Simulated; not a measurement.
# NbCd3: further runs on the relaxed cell

Aim: for NbCd3, relax it again with other functionals.

Method: DFT PBE, scalar-relativistic, plane waves, PAW.

2 further runs of the same task are left out: 1 that didn't finish, 1 set aside as unsound or not needed.

**1. The starting structure**

Symmetry: Pm-3m, No. 221, cubic system. Conventional cell: a = 4.307 Å, b = 4.307 Å, c = 4.307 Å, α = 90.00°, β = 90.00°, γ = 90.00°. Nb (site symmetry m-3m) is surrounded by 12 Cd at 3.05 Å. Cd (site symmetry 4/mmm) has 4 Nb at 3.05 Å and 8 Cd at 3.05 Å as nearest neighbours.

As a file:

```cif
data_structure
_symmetry_space_group_name_H-M 'P 1'
_symmetry_Int_Tables_number 1
_cell_length_a 4.3075
_cell_length_b 4.3075
_cell_length_c 4.3075
_cell_angle_alpha 90.000
_cell_angle_beta 90.000
_cell_angle_gamma 90.000
_cell_volume 79.92
loop_
_atom_site_label
_atom_site_type_symbol
_atom_site_fract_x
_atom_site_fract_y
_atom_site_fract_z
_atom_site_occupancy
Nb1 Nb 0.00000 0.00000 0.00000 1
Cd1 Cd 0.00000 0.50000 0.50000 1
Cd2 Cd 0.50000 0.00000 0.50000 1
Cd3 Cd 0.50000 0.50000 0.00000 1
```

This cell was relaxed beforehand with the same method: volume 19.98 Å³/atom, gap on the mesh none (metal).

**2. The cell under LDA**

Input file input.yaml:

```yaml
crystal:
  lattice:
    - [4.3074942589, 0.0, 0.0]
    - [0.0, 4.3074942589, 0.0]
    - [0.0, 0.0, 4.3074942589]
  atoms:
    - { symbol: Nb, position: [0.0, 0.0, 0.0] }
    - { symbol: Cd, position: [0.0, 0.5, 0.5] }
    - { symbol: Cd, position: [0.5, 0.0, 0.5] }
    - { symbol: Cd, position: [0.5, 0.5, 0.0] }
basis:
  ecutwfc: 420
kpoints:
  mp_grid: { grid: [10, 10, 10] }
hamiltonian:
  xc: lda
scf:
  occupations: { method: gaussian, width: 0.1 }
output:
  forces: true
  stress: true
  eigenvalues: true
relax:
  adjacent_minimum: "off"
  f_tol: 0.005
  max_steps: 50
  cell: { stress_tol: 0.05 }
```

Launch:

```bash
> dft run input.yaml --threads 1 --pin off --max-ram 2560MiB --backend cpu --events-out ev --progress --plain --runs-dir out
```

The program printed:

```text
Warning: RAYON_NUM_THREADS=1 ignored (pool sized by the plan → 1); use --threads N
Engine: dft, aarch64-unknown-linux-gnu
Pseudopotentials: kind: paw
Pseudopotential: Nb, paw, valence charge 13, recommended cutoff 420 eV (normal), Nb.paw
Pseudopotential: Cd, paw, valence charge 20, recommended cutoff 420 eV (normal), Cd.paw
Functional definition: SPW92
  exchange = slater_x
  correlation = pw_c
Crystal: 4 atoms, lattice volume = 79.923 Å³
Basis set: ecut = 420 eV, 1551 PW (Γ)
Bands: 44, of which v1, the nominal top of the filled ones, is band 37 counted from 1 (36 counted from 0)
Symmetry: 48 space group operations
Space group: Pm-3m (ITA 221), of the structure as read, at distance tolerance 4.3e-5 Å
k-points: 56 of 1000
Non-local potential: Nb, projectors of the file, l = 0: 3, l = 1: 2, l = 2: 2, l = 3: 1
Non-local potential: Cd, projectors of the file, l = 0: 3, l = 1: 2, l = 2: 2, l = 3: 1
PAW form: soft (Blöchl's): semilocal exchange-correlation on the pseudo side does not see the compensation charge
PAW frozen core: Nb, regenerated for the run's functional, and the local potential with it (the file was generated under x = pbe(κ = 0.804, μ = 0.2195149727645171), c = pbe(β = 0.06672455060314922))
PAW frozen core: Cd, regenerated for the run's functional, and the local potential with it (the file was generated under x = pbe(κ = 0.804, μ = 0.2195149727645171), c = pbe(β = 0.06672455060314922))
PAW one-centre angular grid: Nb, 590 points (default); XC on 64 Gauss nodes
PAW one-centre angular grid: Cd, 590 points (default); XC on 64 Gauss nodes
Initial density: superposition of atomic densities (neutral atoms: chi_scale 0, normalization atom), corrected by the library's trained network
Initial wavefunctions: pseudopotential atomic-orbital guess
Functional: x = slater, c = lda
SCF iter   1: F=—  HF=-28795.807648 eV  |F-HF|=—  |Δ(HF+E_count)|=         —  Δρ=1.14e-2  dr2=1.19e-1  ethr=1.77e-3  ⟨swp⟩=6.3  Hψ=8438  notcnv=0
preconditioner: auto → Kerker (q_TF=auto, 2.687 Å⁻¹)  [metal: Δε(μ)=0.050 eV  Ē_g=10.393 eV  σ=0.100 eV  W_gap=0.27  n_scr=26 (ndim 8)  ℏωp=26.6 eV  f_vac=0.000  D(μ)=1.56/eV (n_scr^D=6)]
SCF iter   2: F=—  HF=-28795.783096 eV  |F-HF|=—  |Δ(HF+E_count)|=   2.46e-2  Δρ=4.22e-3  dr2=1.52e-2  ethr=1.63e-4  ⟨swp⟩=2.1  Hψ=4058  notcnv=0  defer=1
SCF iter   3: F=—  HF=-28795.779653 eV  |F-HF|=—  |Δ(HF+E_count)|=   3.44e-3  Δρ=1.18e-3  dr2=1.33e-3  ethr=2.09e-5  ⟨swp⟩=2.2  Hψ=3461  notcnv=0  defer=1
SCF iter   4: F=—  HF=-28795.779288 eV  |F-HF|=—  |Δ(HF+E_count)|=   3.65e-4  Δρ=2.97e-4  dr2=2.04e-4  ethr=1.82e-6  ⟨swp⟩=2.0  Hψ=3671  notcnv=0  defer=1
SCF iter   5: F=—  HF=-28795.779243 eV  |F-HF|=—  |Δ(HF+E_count)|=   4.52e-5  Δρ=1.96e-4  dr2=3.09e-5  ethr=2.79e-7  ⟨swp⟩=2.0  Hψ=3373  notcnv=0  defer=1
SCF iter   6: F=—  HF=-28795.779237 eV  |F-HF|=—  |Δ(HF+E_count)|=   5.57e-6  Δρ=4.39e-5  dr2=1.58e-6  ethr=4.24e-8  ⟨swp⟩=2.0  Hψ=3542  notcnv=0  defer=1
SCF iter   7: F=-28795.779237 eV  HF=-28795.779237 eV  |F-HF|=1.03e-8  |Δ(HF+E_count)|=   2.54e-7  Δρ=1.04e-5  dr2=8.45e-8  ethr=1.37e-10  ⟨swp⟩=6.9  Hψ=9854  notcnv=0
SCF 1 converged in 7 iterations: F = -28795.779237 eV  dr2 = 8.45e-8
relax step   1: F+E_penalty+E_count = -28795.77923713 eV  Δ(F+E_penalty+E_count) = +0.000e0 eV  max|allowed force component| = 7.152e-29 eV/Å  Δτ_max = 0.0000 Å  P = -8.630 GPa  Ω = 79.923 Å³  (7 SCF iters, dr2 threshold 1.00e-7 eV, accepted)
Crystal: 4 atoms, lattice volume = 68.795 Å³
Basis set: ecut = 420 eV, 1357 PW (Γ)
Initial density: handed on by an earlier stage of this run
Initial wavefunctions: those handed on with the density
iter 1 solved again at ethr=3.02e-4 eV; its pass at ethr=3.10e-3 eV (dr2=2.21e-1 eV) is discarded
SCF iter   1: F=—  HF=-28795.914281 eV  |F-HF|=—  |Δ(HF+E_count)|=         —  Δρ=1.38e-2  dr2=2.24e-1  ethr=3.02e-4  ⟨swp⟩=1.0  Hψ=10857  notcnv=0
preconditioner: auto → Kerker (q_TF=auto, 2.755 Å⁻¹)  [metal: Δε(μ)=0.026 eV  Ē_g=11.173 eV  σ=0.100 eV  W_gap=0.15  n_scr=26 (ndim 8)  ℏωp=28.7 eV  f_vac=0.000  D(μ)=1.30/eV (n_scr^D=6)]
SCF iter   2: F=—  HF=-28795.868503 eV  |F-HF|=—  |Δ(HF+E_count)|=   4.58e-2  Δρ=5.31e-3  dr2=3.29e-2  ethr=3.02e-4  ⟨swp⟩=3.0  Hψ=4017  notcnv=0  defer=1
SCF iter   3: F=—  HF=-28795.859571 eV  |F-HF|=—  |Δ(HF+E_count)|=   8.93e-3  Δρ=2.37e-3  dr2=5.25e-3  ethr=4.51e-5  ⟨swp⟩=1.0  Hψ=2899  notcnv=0  defer=1
SCF iter   4: F=—  HF=-28795.857897 eV  |F-HF|=—  |Δ(HF+E_count)|=   1.67e-3  Δρ=5.24e-4  dr2=2.89e-4  ethr=7.19e-6  ⟨swp⟩=2.0  Hψ=3470  notcnv=0  defer=1
SCF iter   5: F=—  HF=-28795.857817 eV  |F-HF|=—  |Δ(HF+E_count)|=   8.09e-5  Δρ=2.27e-4  dr2=3.08e-5  ethr=3.96e-7  ⟨swp⟩=2.0  Hψ=3472  notcnv=0  defer=1
SCF iter   6: F=—  HF=-28795.857809 eV  |F-HF|=—  |Δ(HF+E_count)|=   7.83e-6  Δρ=5.61e-5  dr2=3.22e-6  ethr=4.22e-8  ⟨swp⟩=2.0  Hψ=3464  notcnv=0  defer=1
SCF iter   7: F=-28795.857808 eV  HF=-28795.857808 eV  |F-HF|=4.85e-8  |Δ(HF+E_count)|=   8.03e-7  Δρ=1.24e-5  dr2=1.09e-7  ethr=5.48e-10  ⟨swp⟩=8.0  Hψ=9866  notcnv=0
SCF 2 converged in 7 iterations: F = -28795.857808 eV  dr2 = 1.09e-7
relax step   2: F+E_penalty+E_count = -28795.85780788 eV  Δ(F+E_penalty+E_count) = -7.857e-2 eV  max|allowed force component| = 2.143e-29 eV/Å  Δτ_max = 0.0000 Å  P = +9.095 GPa  Ω = 68.795 Å³  energy of the carried Pulay correction = +1.739e-3 eV  (7 SCF iters, dr2 threshold 4.00e-7 eV, accepted)
Crystal: 4 atoms, lattice volume = 74.088 Å³
Basis set: ecut = 420 eV, 1419 PW (Γ)
iter 1 solved again at ethr=1.05e-4 eV; its pass at ethr=3.10e-3 eV (dr2=7.64e-2 eV) is discarded
SCF iter   1: F=—  HF=-28795.991313 eV  |F-HF|=—  |Δ(HF+E_count)|=         —  Δρ=7.41e-3  dr2=7.84e-2  ethr=1.05e-4  ⟨swp⟩=1.0  Hψ=10864  notcnv=0
preconditioner: auto → Kerker (q_TF=auto, 2.722 Å⁻¹)  [metal: Δε(μ)=0.051 eV  Ē_g=11.008 eV  σ=0.100 eV  W_gap=0.27  n_scr=26 (ndim 8)  ℏωp=27.6 eV  f_vac=0.000  D(μ)=1.44/eV (n_scr^D=6)]
SCF iter   2: F=—  HF=-28795.975935 eV  |F-HF|=—  |Δ(HF+E_count)|=   1.54e-2  Δρ=2.84e-3  dr2=1.11e-2  ethr=1.05e-4  ⟨swp⟩=2.0  Hψ=3017  notcnv=0
SCF iter   3: F=—  HF=-28795.973088 eV  |F-HF|=—  |Δ(HF+E_count)|=   2.85e-3  Δρ=1.32e-3  dr2=1.78e-3  ethr=1.52e-5  ⟨swp⟩=1.7  Hψ=2941  notcnv=0
SCF iter   4: F=—  HF=-28795.972542 eV  |F-HF|=—  |Δ(HF+E_count)|=   5.46e-4  Δρ=2.67e-4  dr2=9.57e-5  ethr=2.44e-6  ⟨swp⟩=2.0  Hψ=3475  notcnv=0
SCF iter   5: F=—  HF=-28795.972500 eV  |F-HF|=—  |Δ(HF+E_count)|=   4.19e-5  Δρ=1.19e-4  dr2=9.71e-6  ethr=1.31e-7  ⟨swp⟩=2.1  Hψ=3680  notcnv=0
SCF iter   6: F=—  HF=-28795.972497 eV  |F-HF|=—  |Δ(HF+E_count)|=   2.42e-6  Δρ=3.04e-5  dr2=1.33e-6  ethr=1.33e-8  ⟨swp⟩=2.1  Hψ=3969  notcnv=0
SCF iter   7: F=-28795.972497 eV  HF=-28795.972497 eV  |F-HF|=5.73e-9  |Δ(HF+E_count)|=   3.77e-7  Δρ=6.33e-6  dr2=2.96e-8  ethr=5.48e-10  ⟨swp⟩=5.8  Hψ=8838  notcnv=0
SCF 3 converged in 7 iterations: F = -28795.972497 eV  dr2 = 2.96e-8
relax step   3: F+E_penalty+E_count = -28795.97249700 eV  Δ(F+E_penalty+E_count) = -1.147e-1 eV  max|allowed force component| = 4.207e-29 eV/Å  Δτ_max = 0.0000 Å  P = -1.347 GPa  Ω = 74.088 Å³  energy of the carried Pulay correction = +8.804e-4 eV  (7 SCF iters, dr2 threshold 4.00e-7 eV, accepted)
Crystal: 4 atoms, lattice volume = 73.295 Å³
Basis set: ecut = 420 eV, 1365 PW (Γ)
iter 1 solved again at ethr=1.78e-6 eV; its pass at ethr=3.10e-3 eV (dr2=1.30e-3 eV) is discarded
SCF iter   1: F=—  HF=-28795.976465 eV  |F-HF|=—  |Δ(HF+E_count)|=         —  Δρ=1.01e-3  dr2=1.34e-3  ethr=1.78e-6  ⟨swp⟩=2.0  Hψ=10473  notcnv=0
preconditioner: auto → Kerker (q_TF=auto, 2.726 Å⁻¹)  [metal: Δε(μ)=0.076 eV  Ē_g=10.931 eV  σ=0.100 eV  W_gap=0.41  n_scr=26 (ndim 8)  ℏωp=27.8 eV  f_vac=0.000  D(μ)=1.39/eV (n_scr^D=6)]
SCF iter   2: F=—  HF=-28795.976199 eV  |F-HF|=—  |Δ(HF+E_count)|=   2.66e-4  Δρ=3.89e-4  dr2=1.95e-4  ethr=1.78e-6  ⟨swp⟩=2.3  Hψ=3591  notcnv=0
SCF iter   3: F=—  HF=-28795.976139 eV  |F-HF|=—  |Δ(HF+E_count)|=   5.98e-5  Δρ=1.79e-4  dr2=3.33e-5  ethr=2.67e-7  ⟨swp⟩=1.2  Hψ=2596  notcnv=0
SCF iter   4: F=—  HF=-28795.976129 eV  |F-HF|=—  |Δ(HF+E_count)|=   1.04e-5  Δρ=4.07e-5  dr2=1.80e-6  ethr=4.56e-8  ⟨swp⟩=2.0  Hψ=3522  notcnv=0
SCF iter   5: F=-28795.976128 eV  HF=-28795.976128 eV  |F-HF|=1.54e-7  |Δ(HF+E_count)|=   5.64e-7  Δρ=1.89e-5  dr2=2.29e-7  ethr=5.48e-10  ⟨swp⟩=5.3  Hψ=9398  notcnv=0
SCF 4 converged in 5 iterations: F = -28795.976128 eV  dr2 = 2.29e-7
relax step   4: F+E_penalty+E_count = -28795.97612810 eV  Δ(F+E_penalty+E_count) = -3.631e-3 eV  max|allowed force component| = 2.906e-29 eV/Å  Δτ_max = 0.0000 Å  P = -0.055 GPa  Ω = 73.295 Å³  energy of the carried Pulay correction = +1.005e-3 eV  (5 SCF iters, dr2 threshold 4.00e-7 eV, accepted)
Crystal: 4 atoms, lattice volume = 73.263 Å³
iter 1 solved again at ethr=3.62e-9 eV; its pass at ethr=3.10e-3 eV (dr2=2.64e-6 eV) is discarded
SCF iter   1: F=—  HF=-28795.976140 eV  |F-HF|=—  |Δ(HF+E_count)|=         —  Δρ=5.50e-5  dr2=3.48e-6  ethr=3.62e-9  ⟨swp⟩=2.0  Hψ=10253  notcnv=0
preconditioner: auto → Kerker (q_TF=auto, 2.727 Å⁻¹)  [metal: Δε(μ)=0.083 eV  Ē_g=10.950 eV  σ=0.100 eV  W_gap=0.44  n_scr=26 (ndim 8)  ℏωp=27.8 eV  f_vac=0.000  D(μ)=1.40/eV (n_scr^D=6)]
SCF iter   2: F=—  HF=-28795.976139 eV  |F-HF|=—  |Δ(HF+E_count)|=   6.95e-7  Δρ=1.91e-5  dr2=5.85e-7  ethr=3.62e-9  ⟨swp⟩=2.5  Hψ=4054  notcnv=0
SCF iter   3: F=—  HF=-28795.976139 eV  |F-HF|=—  |Δ(HF+E_count)|=   1.48e-7  Δρ=9.35e-6  dr2=1.38e-7  ethr=8.01e-10  ⟨swp⟩=1.1  Hψ=2472  notcnv=0
SCF iter   4: F=-28795.976139 eV  HF=-28795.976139 eV  |F-HF|=4.45e-9  |Δ(HF+E_count)|=   4.69e-8  Δρ=2.33e-6  dr2=7.08e-9  ethr=1.05e-11  ⟨swp⟩=3.0  Hψ=9075  notcnv=0
SCF 5 converged in 4 iterations: F = -28795.976139 eV  dr2 = 7.08e-9
relax step   5: F+E_penalty+E_count = -28795.97613892 eV  Δ(F+E_penalty+E_count) = -1.082e-5 eV  max|allowed force component| = 3.353e-29 eV/Å  Δτ_max = 0.0000 Å  P = -0.001 GPa  Ω = 73.263 Å³  energy of the carried Pulay correction = +1.010e-3 eV  (4 SCF iters, dr2 threshold 7.67e-9 eV, accepted)
Initial wavefunctions: pseudopotential atomic-orbital guess (no wavefunctions were taken with the density)
iter 1 solved again at ethr=1.11e-8 eV; its pass at ethr=3.10e-3 eV (dr2=8.14e-6 eV) is discarded
SCF iter   1: F=—  HF=-28795.974988 eV  |F-HF|=—  |Δ(HF+E_count)|=         —  Δρ=1.46e-4  dr2=2.56e-6  ethr=1.11e-8  ⟨swp⟩=3.8  Hψ=14774  notcnv=0
preconditioner: auto → Kerker (q_TF=auto, 2.727 Å⁻¹)  [metal: Δε(μ)=0.083 eV  Ē_g=10.951 eV  σ=0.100 eV  W_gap=0.44  n_scr=26 (ndim 8)  ℏωp=27.8 eV  f_vac=0.000  D(μ)=1.40/eV (n_scr^D=6)]
SCF iter   2: F=—  HF=-28795.974997 eV  |F-HF|=—  |Δ(HF+E_count)|=   8.81e-6  Δρ=7.03e-5  dr2=6.91e-7  ethr=3.50e-9  ⟨swp⟩=2.0  Hψ=4044  notcnv=0
SCF iter   3: F=—  HF=-28795.974997 eV  |F-HF|=—  |Δ(HF+E_count)|=   8.37e-8  Δρ=1.84e-5  dr2=6.49e-8  ethr=9.47e-10  ⟨swp⟩=1.0  Hψ=2464  notcnv=0
SCF iter   4: F=—  HF=-28795.974997 eV  |F-HF|=—  |Δ(HF+E_count)|=   1.38e-8  Δρ=1.81e-6  dr2=1.22e-9  ethr=8.90e-11  ⟨swp⟩=2.6  Hψ=3467  notcnv=0
SCF iter   5: F=—  HF=-28795.974997 eV  |F-HF|=—  |Δ(HF+E_count)|=  4.07e-10  Δρ=4.85e-7  dr2=1.67e-10  ethr=1.68e-12  ⟨swp⟩=2.5  Hψ=4580  notcnv=0
SCF iter   6: F=-28795.974997 eV  HF=-28795.974997 eV  |F-HF|=1.82e-11  |Δ(HF+E_count)|=  4.00e-11  Δρ=1.28e-7  dr2=2.59e-11  ethr=1.00e-12  ⟨swp⟩=4.0  Hψ=7401  notcnv=0
SCF 6 converged in 6 iterations: F = -28795.974997 eV  dr2 = 2.59e-11
relax step   6: F+E_penalty+E_count = -28795.97499663 eV  Δ(F+E_penalty+E_count) = +1.142e-3 eV  max|allowed force component| = 2.945e-29 eV/Å  Δτ_max = 0.0000 Å  P = +0.003 GPa  Ω = 73.263 Å³  stress off target by 2.61e-3 GPa  SCF on the basis re-selected at this cell (its energy is not comparable with the rows above)  (6 SCF iters)
basis re-selected at this cell: Δ(F+E_penalty+E_count) = +1.142e-3 eV, ΔP = +0.003 GPa vs the last step (what re-selecting the basis moved, of the pressure what is left beyond the Pulay correction that the steps carried, after the strain that the cell walked since its last selection, with what the two solves' SCF thresholds leave and, on support functions, any second-order correction that the steps lacked; it is no measure of the basis error at this ecutwfc). This SCF's stress stands 2.61e-3 GPa from its target on what of the cell is left free (relax.cell.stress_tol is 5.00e-2 GPa) and its largest allowed force component is 2.95e-29 eV/Å (relax.f_tol is 5.00e-3 eV/Å): within both
SCF converged after 6 iterations
Free energy (F): -28795.974997 eV
Harris-Foulkes:  -28795.974997 eV  (|F-HF|=1.82e-11)
Internal energy: -28795.968015 eV  (E = F + TS)
E sigma→0 (E₀):  -28795.971506 eV
Entropy (-TS):   -0.006981 eV (-1.745 meV/atom)
Fermi energy:    17.036053 eV
--- Per-component energies (eV) ---
  E_band       = -1090.246875
  E_kinetic    = 1912.476506
  E_local      = -8950.158074  (includes V_loc(G=0)·N_el)
  E_nonlocal   = 241.374941
  E_hartree    = 4155.764073
  E_xc         = -705.205539
  E_vxc        = -882.363552  (∫ρ·V_xc dr)
  E_paw        = -14800.281237  (= ΣΔE_a)
  E_vpaw       = -1723.105180  (= ΣTr[D̂ρ^β])
  E_aug_tail   = 0.000042  (compensation charges beyond the density's cutoff)
  E_ewald      = -10652.664128
  E_core_change = 2.725401  (= ΣΔE_core)
  E_smearing   = -0.006981  (= −TS)
  E_closure    = 0.000000  (closes the sum)
  Σ components = -28795.974997   (vs F -28795.974997, Δ=0.00e0)
--- Forces (eV/Å), atoms counted from 1 ---
  atom   1  Nb    -0.00000000     0.00000000    -0.00000000
  atom   2  Cd     0.00000000    -0.00000000    -0.00000000
  atom   3  Cd     0.00000000    -0.00000000     0.00000000
  atom   4  Cd     0.00000000     0.00000000     0.00000000
  max |Σ_I F_I| component: 6.73e-29 eV/Å
--- Stress (GPa, compression-positive) ---
        0.002612       0.000000       0.000000
        0.000000       0.002612      -0.000000
        0.000000      -0.000000       0.002612
  P = ⅓ Tr σ = 0.0026 GPa (0.026 kbar)
--- Band table (eV; the first three rows and the last of 56) ---
  k-point 0: bands = ["-85.2546", "-85.2477", "-85.2477", "-46.4220", "-46.4220", "-46.4220", "-46.3584", "-46.3584", "-46.3584", "-46.3531", "-46.3531", "-46.3531", "-37.6311", "-13.7526", "-13.7526", "-13.7526", "7.2748", "7.5303", "7.5303", "7.5303", "7.8080", "7.8080", "8.2364", "8.6243", "8.6243", "8.6243", "9.0604", "9.0604", "9.4634", "9.5749", "9.5749", "9.5749", "16.1427", "16.1427", "17.2447", "17.2447", "17.2447", "18.4240", "18.4240", "18.4240", "22.8138", "23.1166", "23.1166", "24.6525"]
  k-point 1: bands = ["-85.2545", "-85.2478", "-85.2477", "-46.4215", "-46.4215", "-46.4210", "-46.3585", "-46.3585", "-46.3584", "-46.3541", "-46.3535", "-46.3535", "-37.6310", "-13.7551", "-13.7527", "-13.7527", "7.3149", "7.5454", "7.5663", "7.5663", "7.8301", "7.8478", "8.3340", "8.6080", "8.6328", "8.6328", "9.0335", "9.0622", "9.4372", "9.5091", "9.5091", "9.5749", "15.5666", "16.1506", "17.0753", "17.0753", "17.4297", "18.4142", "18.6640", "18.6640", "22.5956", "22.9194", "23.5776", "24.7393"]
  k-point 2: bands = ["-85.2541", "-85.2483", "-85.2477", "-46.4201", "-46.4201", "-46.4185", "-46.3591", "-46.3591", "-46.3585", "-46.3568", "-46.3542", "-46.3542", "-37.6307", "-13.7618", "-13.7531", "-13.7531", "7.4262", "7.5876", "7.6726", "7.6726", "7.8881", "7.9605", "8.5629", "8.5974", "8.6534", "8.6534", "8.9887", "9.0655", "9.3293", "9.3293", "9.3616", "9.5751", "14.4293", "16.1730", "16.7462", "16.7462", "17.6645", "18.3886", "19.2259", "19.2259", "21.7384", "22.9263", "24.6900", "24.6900"]
  k-point 55: bands = ["-85.2500", "-85.2500", "-85.2500", "-46.4533", "-46.3889", "-46.3889", "-46.3834", "-46.3834", "-46.3834", "-46.3403", "-46.3403", "-46.3403", "-37.6292", "-13.7692", "-13.7692", "-13.7692", "7.6481", "7.6631", "7.6631", "7.6631", "8.2517", "8.2517", "8.2517", "8.6624", "8.6624", "8.6624", "8.8309", "8.8309", "9.4589", "9.4589", "9.4589", "14.5981", "14.6367", "14.6367", "14.6367", "15.8566", "15.8566", "15.8566", "18.6409", "18.6409", "21.0156", "21.5096", "21.5096", "21.5096"]
--- Relaxed structure (5 steps of the walk, 5 accepted, 1 SCFs on fresh bases) ---
  F+E_penalty+E_count = -28795.97499663 eV   max|allowed force component| = 2.945e-29 eV/Å   (the final SCF, on the basis selected at the relaxed cell)
  cell:  # Å, volume = 73.2627 Å³
    - [4.184345787845236, -1.8817940498283618e-33, -3.7254707361740594e-33]
    - [-2.138584709079993e-33, 4.184345787845236, 2.5679065925163143e-34]
    - [-3.7254707361740594e-33, 2.5679065925163143e-34, 4.184345787845236]
  atoms:
    - { symbol: Nb, position: [-6.520375110823129e-35, 2.3985665586157138e-35, -4.657410793566525e-37] }
    - { symbol: Cd, position: [2.421853612594167e-35, 0.5, 0.5] }
    - { symbol: Cd, position: [0.5, -5.821763491790962e-36, 0.5] }
    - { symbol: Cd, position: [0.5, 0.5, -2.3287053967179714e-36] }
```

It took 60 s on 1 thread of Arm Neoverse V2, shared host; peak memory 0.42 GiB.

The steps of the relaxation:

```csv
step,E - E(step 1) (eV/cell),largest force component (eV/Å),pressure (GPa),volume (Å³)
1,0.0000,0.0000,-8.63,79.92
2,-0.0786,0.0000,9.09,68.80
3,-0.1933,0.0000,-1.35,74.09
4,-0.1969,0.0000,-0.06,73.29
5,-0.1969,0.0000,0.00,73.26
6,-0.1958,0.0000,0.00,73.26
```

Step 1 is the start. Step 6 repeats the geometry before it on a plane-wave basis chosen anew for that cell, so its energy need not be comparable with the rows above.

|  | before | after | change |
| --- | --- | --- | --- |
| a (Å) | 4.307 | 4.184 | -2.9 % |
| b (Å) | 4.307 | 4.184 | -2.9 % |
| c (Å) | 4.307 | 4.184 | -2.9 % |
| volume (Å³/atom) | 19.98 | 18.32 | -8.3 % |
| shortest distance (Å) | 3.046 | 2.959 | -2.9 % |
| space group (0.01 Å) | Pm-3m | Pm-3m | same |

Forces and stress were held to the start's 48 operations: a distortion of lower symmetry was not tested.

[end of part 1 of 2]
